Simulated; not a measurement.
# CH₄ClFSn: a spread of methods and bases

How do the results and run time of CH₄ClFSn respond when the settings are drawn wide?

Method: the settings change from run to run; program: unnamed code, Gaussian basis.

### Step 1. The relaxed structure

An earlier PBE0-D4 in a triple-zeta def2 set relaxation fixed the geometry. Sn takes a core potential in def2 sets; no spin-orbit term is included.

8 atoms, charge 0, spin multiplicity 1.

Atoms are counted from 1 here; the program's logs count them from 0.

Bond lengths: C1–Sn2 2.114 Å, C1–H5 1.089 Å, C1–H6 1.090 Å, C1–H7 1.089 Å, Sn2–F3 1.919 Å, Sn2–Cl4 2.320 Å, Sn2–H8 1.699 Å. Angles: Sn2–C1–H5 108.0°, Sn2–C1–H6 109.5°, Sn2–C1–H7 109.8°, H5–C1–H6 109.8°, H5–C1–H7 109.7°, H6–C1–H7 109.9°, C1–Sn2–F3 105.9°, C1–Sn2–Cl4 109.0°, C1–Sn2–H8 122.6°, F3–Sn2–Cl4 104.5°, F3–Sn2–H8 105.4°, Cl4–Sn2–H8 108.0°.

Geometry (Å):

```xyz
8

C    -0.2741    1.1448    0.1873
Sn    0.2913   -0.8256   -0.3283
F     1.7960   -1.2503    0.7842
Cl   -1.3701   -2.2918    0.3591
H    -0.4717    1.1695    1.2581
H     0.5364    1.8317   -0.0546
H    -1.1740    1.4250   -0.3590
H     0.7584   -1.2605   -1.9025
```

### Step 2. r2SCAN50/def2-mTZVP

Options: atoms shaken by 0.15 Å, the search for lower states set to full.

The input, in.yaml:

```yaml
crystal:
  periodic: [false, false, false]
  atoms:
    - {symbol: C, position_ang: [-0.463119, 1.010249, 0.246396]}
    - {symbol: Sn, position_ang: [0.340367, -0.952140, -0.267290]}
    - {symbol: F, position_ang: [1.850219, -1.352673, 0.771258]}
    - {symbol: Cl, position_ang: [-1.584526, -2.355837, 0.521618]}
    - {symbol: H, position_ang: [-0.403633, 1.027938, 1.382299]}
    - {symbol: H, position_ang: [0.474107, 1.840880, 0.278647]}
    - {symbol: H, position_ang: [-1.409179, 1.111775, -0.267792]}
    - {symbol: H, position_ang: [0.733710, -1.216820, -1.983414]}
basis:
  gaussian: {orbitals: def2-mTZVP}
hamiltonian: {xc: {name: r2SCAN50}}
scf: {lower_state_search: full}
output: {forces: true}
```

Run with:

```
dft run in.yaml --threads 4 --pin off --events-out ev --progress --plain --max-ram 10444MiB
```

Log, shortened:

```text
Functional definition: r2SCAN50
  name "r2SCAN50"
  cite "Bursch, Neugebauer, Ehlert & Grimme, J. Chem. Phys. 156, 134105 (2022) doi:10.1063/5.0086040"
  cite "Furness, Kaplan, Ning, Perdew & Sun, J. Phys. Chem. Lett. 11, 8208 (2020) doi:10.1021/acs.jpclett.0c02405"
  cite "Furness, Kaplan, Ning, Perdew & Sun, J. Phys. Chem. Lett. 11, 9248 (2020) doi:10.1021/acs.jpclett.0c03077"
  parent r2scan
[...]
1082 factors; integrals over basis functions are off by at most 1.2e-3 eV
[...]
mean field -22172.57635632 eV, -814.8271519828 hartree, gradient 6.0e-5 eV, S^2 0.000000; 0 other end points of the search recorded, 0 dependent functions left out
[...]
reference -22172.57636405 eV, -814.8271522669 hartree; 29, 29 occupied and 79, 79 virtual orbitals, 1082 factors
Total energy: -22172.57636405 eV, -814.8271522669 hartree
Atom 0 at    -0.463119     1.010249     0.246396 Å, force     4.803071     0.851689     2.718661 eV/Å
Atom 1 at     0.340367    -0.952140    -0.267290 Å, force    -2.304907     0.467067    -0.852799 eV/Å
Atom 2 at     1.850219    -1.352673     0.771258 Å, force     0.460629    -0.230601     0.369901 eV/Å
Atom 3 at    -1.584526    -2.355837     0.521618 Å, force     1.605534     0.865225    -0.674078 eV/Å
Atom 4 at    -0.403633     1.027938     1.382299 Å, force    -1.607410    -0.658189    -1.433982 eV/Å
Atom 5 at     0.474107     1.840880     0.278647 Å, force    -3.020716    -1.975401    -1.723731 eV/Å
Atom 6 at    -1.409179     1.111775    -0.267792 Å, force     0.297765     0.817127     0.383966 eV/Å
Atom 7 at     0.733710    -1.216820    -1.983414 Å, force    -0.233966    -0.136917     1.212062 eV/Å
Dipole moment:     0.100564     0.657383    -0.423950 e Å
```

Run time: 2 s. Hardware: 4 threads of Intel Xeon Platinum 8488C, shared host; peak memory 0.26 GiB.

Largest force 5.584 eV/Å, dipole 3.79 D.

### Step 3. BLYP/def2-SVP

This run has charge +1, multiplicity 2, a grid of angular degree 23, D3(BJ) dispersion.

The input, in.yaml:

```yaml
crystal:
  periodic: [false, false, false]
  atoms:
    - {symbol: C, position_ang: [-0.274081, 1.144825, 0.187290]}
    - {symbol: Sn, position_ang: [0.291330, -0.825624, -0.328324]}
    - {symbol: F, position_ang: [1.796050, -1.250305, 0.784168]}
    - {symbol: Cl, position_ang: [-1.370120, -2.291780, 0.359074]}
    - {symbol: H, position_ang: [-0.471735, 1.169486, 1.258052]}
    - {symbol: H, position_ang: [0.536400, 1.831718, -0.054551]}
    - {symbol: H, position_ang: [-1.174024, 1.424959, -0.359030]}
    - {symbol: H, position_ang: [0.758382, -1.260479, -1.902480]}
basis:
  gaussian: {orbitals: def2-SVP, final_grid: {core_spheres: 8, valence_spheres: 7, degree: 23}}
total_charge: 1
magnetization: {spin_polarized: true, initial_magnetization: 1}
hamiltonian: {xc: {name: BLYP}, dispersion: d3bj}
```

Same command.

Log:

```text
Functional definition: BLYP
  name "BLYP"
  cite "Becke, Phys. Rev. A 38, 3098 (1988) doi:10.1103/PhysRevA.38.3098"
  cite "Lee, Yang & Parr, Phys. Rev. B 37, 785 (1988) doi:10.1103/PhysRevB.37.785"
  parameter beta = 0.0042
  parameter a = 0.04918
  parameter b = 0.132
  parameter c = 0.2533
  parameter d = 0.349
  exchange = b88_x(beta = beta)
  correlation = lyp_c(a = a, b = b, c = c, d = d)
1024 factors; their error is unknown
mean field evaluation 1: about -22134.5285 eV, gradient 6.8e1 eV
mean field evaluation 2: about -21887.6423 eV, gradient 1.9e2 eV
mean field evaluation 4: about -22149.4949 eV, gradient 2.8e1 eV
mean field evaluation 8: about -22155.1569 eV, gradient 2.2e0 eV
mean field evaluation 16: about -22155.1634 eV, gradient 1.5e-3 eV
mean field evaluation 32: about -22155.0411 eV, gradient 3.7e0 eV
mean field -22155.16343179 eV, -814.1872388093 hartree, gradient 1.0e-5 eV, S^2 0.753388; 8 other end points of the search recorded, 0 dependent functions left out
reference -22155.16374509 eV, -814.1872503227 hartree; 29, 28 occupied and 63, 64 virtual orbitals, 1024 factors
Total energy: -22155.52605829 eV, -814.2005650872 hartree
```

Wall time 1.9 s (4 threads of Intel Xeon Platinum 8488C, shared host).

⟨S²⟩ 0.753.

### Step 4. r2SCANh/def2-mTZVPP

Options: atoms shaken by 0.15 Å, D3(BJ) dispersion.

The input, in.yaml:

```yaml
crystal:
  periodic: [false, false, false]
  atoms:
    - {symbol: C, position_ang: [-0.285713, 1.211252, 0.187731]}
    - {symbol: Sn, position_ang: [0.505080, -0.893077, -0.333239]}
    - {symbol: F, position_ang: [1.918815, -1.182490, 0.746185]}
    - {symbol: Cl, position_ang: [-1.347745, -2.148205, 0.125339]}
    - {symbol: H, position_ang: [-0.474430, 0.954068, 1.241174]}
    - {symbol: H, position_ang: [0.643472, 1.866217, -0.111369]}
    - {symbol: H, position_ang: [-1.284932, 1.564225, -0.435954]}
    - {symbol: H, position_ang: [0.821539, -1.533421, -1.777749]}
basis:
  gaussian: {orbitals: def2-mTZVPP}
hamiltonian: {xc: {name: r2SCANh}, dispersion: d3bj}
output: {forces: true}
```

The command is unchanged.

Log, shortened:

```text
Warning: the engine holds no damping parameters fitted to this dispersion correction and functional, so the run takes those fitted to r2scanh beside the three-body term, which d3bj leaves out (hamiltonian.dispersion, under Limitations)
Functional definition: r2SCANh
  name "r2SCANh"
  cite "Bursch, Neugebauer, Ehlert & Grimme, J. Chem. Phys. 156, 134105 (2022) doi:10.1063/5.0086040"
  cite "Furness, Kaplan, Ning, Perdew & Sun, J. Phys. Chem. Lett. 11, 8208 (2020) doi:10.1021/acs.jpclett.0c02405"
  cite "Furness, Kaplan, Ning, Perdew & Sun, J. Phys. Chem. Lett. 11, 9248 (2020) doi:10.1021/acs.jpclett.0c03077"
  parent r2scan
[...]
1250 factors; integrals over basis functions are off by at most 9.5e-4 eV
[...]
mean field -22174.95831969 eV, -814.9146875220 hartree, gradient 7.0e-5 eV, S^2 0.000000; 0 other end points of the search recorded, 0 dependent functions left out
[...]
reference -22174.95833198 eV, -814.9146879738 hartree; 29, 29 occupied and 97, 97 virtual orbitals, 1250 factors
Total energy: -22175.00796247 eV, -814.9165118604 hartree
Atom 0 at    -0.285713     1.211252     0.187731 Å, force     0.242682    -0.037315    -2.695648 eV/Å
Atom 1 at     0.505080    -0.893077    -0.333239 Å, force    -4.027958     3.174334    -1.866199 eV/Å
Atom 2 at     1.918815    -1.182490     0.746185 Å, force     3.168289    -0.745790     2.664064 eV/Å
Atom 3 at    -1.347745    -2.148205     0.125339 Å, force    -0.853072    -0.832561     0.624870 eV/Å
Atom 4 at    -0.474430     0.954068     1.241174 Å, force     0.114360     0.988364    -0.292481 eV/Å
Atom 5 at     0.643472     1.866217    -0.111369 Å, force    -2.077178    -0.926837     1.232561 eV/Å
Atom 6 at    -1.284932     1.564225    -0.435954 Å, force     2.769519    -1.242016     1.742703 eV/Å
Atom 7 at     0.821539    -1.533421    -1.777749 Å, force     0.663359    -0.378179    -1.409870 eV/Å
Dipole moment:     0.098856     0.470474    -0.309648 e Å
```

Wall time 2.2 s (4 threads of Intel Xeon Platinum 8488C, shared host); peak memory 0.32 GiB.

Largest force 5.457 eV/Å, dipole 2.75 D.

### Step 5. PBE0-DH/def2-mTZVPP

Set apart from the defaults: atoms shaken by 0.03 Å.

The input, in.yaml:

```yaml
crystal:
  periodic: [false, false, false]
  atoms:
    - {symbol: C, position_ang: [-0.332342, 1.151162, 0.189653]}
    - {symbol: Sn, position_ang: [0.318479, -0.852954, -0.328192]}
    - {symbol: F, position_ang: [1.862564, -1.270946, 0.797347]}
    - {symbol: Cl, position_ang: [-1.387036, -2.309467, 0.351704]}
    - {symbol: H, position_ang: [-0.457860, 1.209187, 1.218885]}
    - {symbol: H, position_ang: [0.508362, 1.870439, -0.045249]}
    - {symbol: H, position_ang: [-1.159909, 1.455812, -0.306193]}
    - {symbol: H, position_ang: [0.734362, -1.299497, -1.963433]}
basis:
  gaussian: {orbitals: def2-mTZVPP}
hamiltonian: {xc: {name: PBE0-DH}}
output: {forces: true}
```

The command is unchanged.

Log, shortened:

```text
Functional definition: PBE0-DH
  name "PBE0-DH"
  cite "Brémond & Adamo, J. Chem. Phys. 135, 024106 (2011) doi:10.1063/1.3604569"
  cite "Perdew, Burke & Ernzerhof, Phys. Rev. Lett. 77, 3865 (1996) doi:10.1103/PhysRevLett.77.3865"
[...]
1247 factors; integrals over basis functions are off by at most 1.4e-3 eV
[...]
mean field -22162.86312128 eV, -814.4701971790 hartree, gradient 3.0e-6 eV, S^2 0.000000; 0 other end points of the search recorded, 0 dependent functions left out
11 core orbitals not correlated: weight in the atoms' cores, before any rotation towards them, 1.000 or more for the frozen orbitals, at most 0.000 for the correlated occupied ones
reference -22162.86314272 eV, -814.4701979668 hartree; 18, 18 occupied and 97, 97 virtual orbitals, 1247 factors
second order -22.80482276 eV of doubles, -0.00000000 eV of singles
[...]
Total energy: -22165.71374557 eV, -814.5749556891 hartree
Atom 0 at    -0.332342     1.151162     0.189653 Å, force     4.450095    -0.453013    -0.549803 eV/Å
Atom 1 at     0.318479    -0.852954    -0.328192 Å, force     0.031048     0.290675    -0.075924 eV/Å
Atom 2 at     1.862564    -1.270946     0.797347 Å, force    -0.612837     0.172222    -0.457747 eV/Å
Atom 3 at    -1.387036    -2.309467     0.351704 Å, force     0.238700     0.107749    -0.049134 eV/Å
Atom 4 at    -0.457860     1.209187     1.218885 Å, force    -0.423690    -0.122785     1.922068 eV/Å
Atom 5 at     0.508362     1.870439    -0.045249 Å, force    -0.884751    -0.894788     0.086798 eV/Å
Atom 6 at    -1.159909     1.455812    -0.306193 Å, force    -2.697634     0.694752    -1.627094 eV/Å
Atom 7 at     0.734362    -1.299497    -1.963433 Å, force    -0.100931     0.205188     0.750837 eV/Å
Dipole moment:    -0.118046     0.642970    -0.433811 e Å
```

Wall time 3.5 s (4 threads of Intel Xeon Platinum 8488C, shared host); peak memory 0.5 GiB.

Largest force 4.507 eV/Å, dipole 3.77 D.

### Step 6. rPW86-PBE/def2-TZVPP

Set apart from the defaults: atoms shaken by 0.15 Å, the search for lower states set to off.

The input, in.yaml:

```yaml
crystal:
  periodic: [false, false, false]
  atoms:
    - {symbol: C, position_ang: [-0.573182, 0.860244, 0.290342]}
    - {symbol: Sn, position_ang: [0.111363, -0.946437, -0.247071]}
    - {symbol: F, position_ang: [1.858470, -1.007535, 0.763521]}
    - {symbol: Cl, position_ang: [-1.307936, -2.072608, 0.343180]}
    - {symbol: H, position_ang: [-0.427648, 1.295563, 1.395982]}
    - {symbol: H, position_ang: [0.760679, 1.900683, -0.331229]}
    - {symbol: H, position_ang: [-1.236126, 1.265486, -0.601716]}
    - {symbol: H, position_ang: [0.879334, -1.337620, -2.122963]}
basis:
  gaussian: {orbitals: def2-TZVPP}
hamiltonian: {xc: {name: rPW86-PBE}}
scf: {lower_state_search: off}
output: {forces: true}
```

Launched as before.

Log, shortened:

```text
Functional definition: rPW86-PBE
  name "rPW86-PBE"
  cite "Murray, Lee & Langreth, J. Chem. Theory Comput. 5, 2754 (2009) doi:10.1021/ct900365q"
  cite "Perdew, Burke & Ernzerhof, Phys. Rev. Lett. 77, 3865 (1996) doi:10.1103/PhysRevLett.77.3865"
  parent pbe
[...]
1254 factors; their error is unknown
[...]
mean field -22193.99500962 eV, -815.6142729733 hartree, gradient 9.7e-6 eV, S^2 0.000000; 0 other end points of the search recorded, 0 dependent functions left out
[...]
reference -22193.99513175 eV, -815.6142774618 hartree; 29, 29 occupied and 181, 181 virtual orbitals, 1254 factors
Total energy: -22193.99513175 eV, -815.6142774618 hartree
Atom 0 at    -0.573182     0.860244     0.290342 Å, force     1.964187     6.061406    -1.053584 eV/Å
Atom 1 at     0.111363    -0.946437    -0.247071 Å, force    14.116296     7.143441    -6.833797 eV/Å
Atom 2 at     1.858470    -1.007535     0.763521 Å, force    -0.720283    -0.349550    -0.169402 eV/Å
Atom 3 at    -1.307936    -2.072608     0.343180 Å, force   -11.599826   -10.125304     4.922005 eV/Å
Atom 4 at    -0.427648     1.295563     1.395982 Å, force    -1.023592    -0.866885    -2.631367 eV/Å
Atom 5 at     0.760679     1.900683    -0.331229 Å, force    -2.377205    -2.068351     1.157911 eV/Å
Atom 6 at    -1.236126     1.265486    -0.601716 Å, force     0.638643    -0.237959     2.601551 eV/Å
Atom 7 at     0.879334    -1.337620    -2.122963 Å, force    -0.998220     0.443202     2.006683 eV/Å
Dipole moment:    -0.660086     0.105271    -0.159419 e Å
Checks for a lower state left out: stability, starts, cluster_reference, orbital_swaps, neighbouring_geometries, increment
```

It took 2.2 s on 4 threads of Intel Xeon Platinum 8488C, shared host; peak memory 0.28 GiB.

Largest force 17.234 eV/Å, dipole 3.30 D.

### Step 7. SPW92/def2-mTZVPP

The input, in.yaml:

```yaml
crystal:
  periodic: [false, false, false]
  atoms:
    - {symbol: C, position_ang: [-0.274081, 1.144825, 0.187290]}
    - {symbol: Sn, position_ang: [0.291330, -0.825624, -0.328324]}
    - {symbol: F, position_ang: [1.796050, -1.250305, 0.784168]}
    - {symbol: Cl, position_ang: [-1.370120, -2.291780, 0.359074]}
    - {symbol: H, position_ang: [-0.471735, 1.169486, 1.258052]}
    - {symbol: H, position_ang: [0.536400, 1.831718, -0.054551]}
    - {symbol: H, position_ang: [-1.174024, 1.424959, -0.359030]}
    - {symbol: H, position_ang: [0.758382, -1.260479, -1.902480]}
basis:
  gaussian: {orbitals: def2-mTZVPP}
hamiltonian: {xc: {name: SPW92}}
output: {forces: true}
```

Launched as before.

Log, shortened:

```text
Functional definition: SPW92
  name "SPW92"
  cite "Dirac, Proc. Camb. Phil. Soc. 26, 376 (1930) doi:10.1017/S0305004100016108"
  cite "Slater, Phys. Rev. 81, 385 (1951) doi:10.1103/PhysRev.81.385"
  cite "Perdew & Wang, Phys. Rev. B 45, 13244 (1992) doi:10.1103/PhysRevB.45.13244"
[...]
1207 factors; their error is unknown
[...]
mean field -22099.43654873 eV, -812.1393136296 hartree, gradient 7.0e-5 eV, S^2 0.000000; 0 other end points of the search recorded, 0 dependent functions left out
[...]
reference -22099.43659303 eV, -812.1393152578 hartree; 29, 29 occupied and 97, 97 virtual orbitals, 1207 factors
Total energy: -22099.43659303 eV, -812.1393152578 hartree
Atom 0 at    -0.274081     1.144825     0.187290 Å, force     0.089331    -0.347627    -0.083421 eV/Å
Atom 1 at     0.291330    -0.825624    -0.328324 Å, force    -0.241460     0.284918    -0.217609 eV/Å
Atom 2 at     1.796050    -1.250305     0.784168 Å, force     0.307816    -0.088976     0.237757 eV/Å
Atom 3 at    -1.370120    -2.291780     0.359074 Å, force    -0.092554    -0.077569     0.041526 eV/Å
Atom 4 at    -0.471735     1.169486     1.258052 Å, force    -0.062365    -0.000414     0.342271 eV/Å
Atom 5 at     0.536400     1.831718    -0.054551 Å, force     0.267811     0.199629    -0.077826 eV/Å
Atom 6 at    -1.174024     1.424959    -0.359030 Å, force    -0.287981     0.074072    -0.173483 eV/Å
Atom 7 at     0.758382    -1.260479    -1.902480 Å, force     0.019401    -0.044032    -0.069215 eV/Å
Dipole moment:    -0.129745     0.619382    -0.413584 e Å
```

Wall time 0.6 s (4 threads of Intel Xeon Platinum 8488C, shared host).

Largest force 0.432 eV/Å, dipole 3.63 D.

### Step 8. LC-wPBE/def2-SVP

This run has a point charge of 1.00 e beside it.

in.yaml, as its differences from that of step 7:

```diff
@@ -12,4 +12,3 @@
 basis:
-  gaussian: {orbitals: def2-mTZVPP}
-hamiltonian: {xc: {name: SPW92}}
-output: {forces: true}
+  gaussian: {orbitals: def2-SVP, point_charges: [{charge: 1.00, position_ang: [4.299, -0.109, -0.242]}]}
+hamiltonian: {xc: {name: LC-wPBE}}
```

The command is unchanged.

Log, shortened:

```text
Functional definition: LC-wPBE
  name "LC-wPBE"
  cite "Vydrov & Scuseria, J. Chem. Phys. 125, 234109 (2006) doi:10.1063/1.2409292"
  cite "Heyd & Scuseria, J. Chem. Phys. 120, 7274 (2004) doi:10.1063/1.1668634"
  cite "Ernzerhof & Perdew, J. Chem. Phys. 109, 3313 (1998) doi:10.1063/1.476928"
  cite "Perdew, Burke & Ernzerhof, Phys. Rev. Lett. 77, 3865 (1996) doi:10.1103/PhysRevLett.77.3865"
  parent pbe
[...]
1024 factors; their error is unknown
312 factors; integrals over basis functions are off by at most 1.7e-5 eV
[...]
mean field -22163.90462329 eV, -814.5084716719 hartree, gradient 2.9e-5 eV, S^2 0.000000; 0 other end points of the search recorded, 0 dependent functions left out
reference -22163.90462330 eV, -814.5084716722 hartree; 29, 29 occupied and 63, 63 virtual orbitals, 1024 factors
Total energy: -22163.90462330 eV, -814.5084716722 hartree
```

Wall time 0.7 s (4 threads of Intel Xeon Platinum 8488C, shared host).

### Step 9. wB97X-V/ANO-RCC-VTZP

This run has charge -1, multiplicity 2, restricted open-shell orbitals, a grid of angular degree 23, finite nuclei.

in.yaml, as its differences from that of step 8:

```diff
@@ -12,3 +12,5 @@
 basis:
-  gaussian: {orbitals: def2-SVP, point_charges: [{charge: 1.00, position_ang: [4.299, -0.109, -0.242]}]}
-hamiltonian: {xc: {name: LC-wPBE}}
+  gaussian: {orbitals: ANO-RCC-VTZP, final_grid: {core_spheres: 8, valence_spheres: 7, degree: 23}, nuclear_model: gaussian}
+total_charge: -1
+magnetization: {spin_polarized: false, initial_magnetization: 1}
+hamiltonian: {xc: {name: wB97X-V}}
```

Launched as before.

Log, shortened:

```text
Functional definition: wB97X-V
  name "wB97X-V"
  cite "Mardirossian & Head-Gordon, Phys. Chem. Chem. Phys. 16, 9904 (2014) doi:10.1039/C3CP54374A"
  cite "Becke, J. Chem. Phys. 107, 8554 (1997) doi:10.1063/1.475007"
  cite "Vydrov & Van Voorhis, J. Chem. Phys. 133, 244103 (2010) doi:10.1063/1.3521275"
[...]
      + integral(e_c_pw_opposite_spin*poly(b97_u_opposite, cos0, cos1)) + vv10(b, c)
1740 factors; their error is unknown
356 factors; integrals over basis functions are off by at most 9.0e-6 eV
[...]
mean field -184443.39469151 eV, -6778.1697346898 hartree, gradient 1.1e-5 eV, S^2 0.750000; 6 other end points of the search recorded, 0 dependent functions left out
reference -184443.39469281 eV, -6778.1697347374 hartree; 44, 43 occupied and 174, 175 virtual orbitals, 1740 factors
Total energy: -184443.39469281 eV, -6778.1697347374 hartree
Relativity: scalar
```

Wall time 30 s (4 threads of Intel Xeon Platinum 8488C, shared host); peak memory 1.9 GiB.

### Step 10. All runs side by side

```
               level  charge  multiplicity               geometry  functions  energy (eV)   time
 r2SCAN50/def2-mTZVP       0             1                 shaken        108   -22172.576    2 s
       BLYP/def2-SVP       1             2                relaxed         92   -22155.526  1.9 s
 r2SCANh/def2-mTZVPP       0             1                 shaken        126   -22175.008  2.2 s
 PBE0-DH/def2-mTZVPP       0             1                 shaken        126   -22165.714  3.5 s
rPW86-PBE/def2-TZVPP       0             1                 shaken        210   -22193.995  2.2 s
   SPW92/def2-mTZVPP       0             1                relaxed        126   -22099.437  0.6 s
    LC-wPBE/def2-SVP       0             1  relaxed, point charge         92   -22163.905  0.7 s
wB97X-V/ANO-RCC-VTZP      -1             2                relaxed        218  -184443.395   30 s
```

### Step 11. Summary of results

| quantity | value |
| --- | --- |
| runs | 8 |
| quickest | SPW92/def2-mTZVPP, 0.6 s |
| slowest | wB97X-V/ANO-RCC-VTZP, 30 s |

The runs differ in state or geometry as well as level, so their energies can't be set against each other. wB97X-V/ANO-RCC-VTZP took 50 times as long as SPW92/def2-mTZVPP. The jobs differ in tasks and options as well as level. At the PBE0-D4/def2-TZVP geometry and in the same state, runs without warnings or point charges leave forces up to 0.43 eV/Å (SPW92/def2-mTZVPP), against 17.2 eV/Å where the atoms were moved.
